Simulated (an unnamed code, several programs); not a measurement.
A 7-atom cell of Ba3ZnN2O (P4/mmm) from a materials database, relaxed with r2SCAN in the unnamed code (plane waves, PAW): it is tetragonal, P4/mmm (No. 123); conventional cell a = 4.108 Å, c = 9.165 Å, 22.09 Å³ an atom. Ba is surrounded by 1 O at 2.58 Å and 4 N at 2.91 Å; Ba is surrounded by 2 N at 2.76 Å and 4 O at 2.90 Å; Zn is surrounded by 2 N at 1.82 Å; N is surrounded by 1 Zn at 1.82 Å and 5 Ba at 2.76–2.91 Å; O is surrounded by 6 Ba at 2.58–2.90 Å. The cell was then scaled with its shape and fractional coordinates held, which makes it stiffer than a relaxed compression. Calculated for a static, non-magnetic cell.

```tsv
V (Å³/atom)	E (meV/atom)
20.768	19.95
21.430	4.81
22.093	0.00
23.419	15.45
```

(1) Pass a cubic E = c₀ + c₁u + c₂u² + c₃u³, with u = V − 21.927 Å³, through these points.

(2) Where is the minimum, and what bulk modulus follows?

(3) Predict the energy and the pressure at the withheld volume, 22.756 Å³.

## Answers

(1) c₀ = 0.31, c₁ = -3.613, c₂ = 10.504, c₃ = -0.8599 (meV and Å³).

(2) dE/du = 0 at u = +0.176, so V₀ = 22.10 Å³. B = V₀ d²E/dV² = 22.10 × (2c₂ + 6c₃u) = 22.10 × 20.101 = 444 meV/Å³, and 1 meV/Å³ is 0.16022 GPa: 71 GPa. A third-order Birch-Murnaghan fit to all five points gives 22.11 Å³ and 70 GPa.

(3) With u = +0.829: E ≈ 4.04 meV and P = −dE/dV ≈ -1.93 GPa. The run gives 3.98 meV and, from its stress, -1.92 GPa.

Run times: 5 of the runs behind this (r2SCAN single point; inputs of 7 atoms) needed 9.3 to 9.7 s of wall time each (median 9.4 s), on 2 threads of Arm Neoverse V2. Launch command: `dft run input.yaml --threads 2 --pin off --max-ram 3686MiB --backend cpu --events-out ev --progress --plain --runs-dir out`. The hosts were shared, and the unnamed code was a development build.
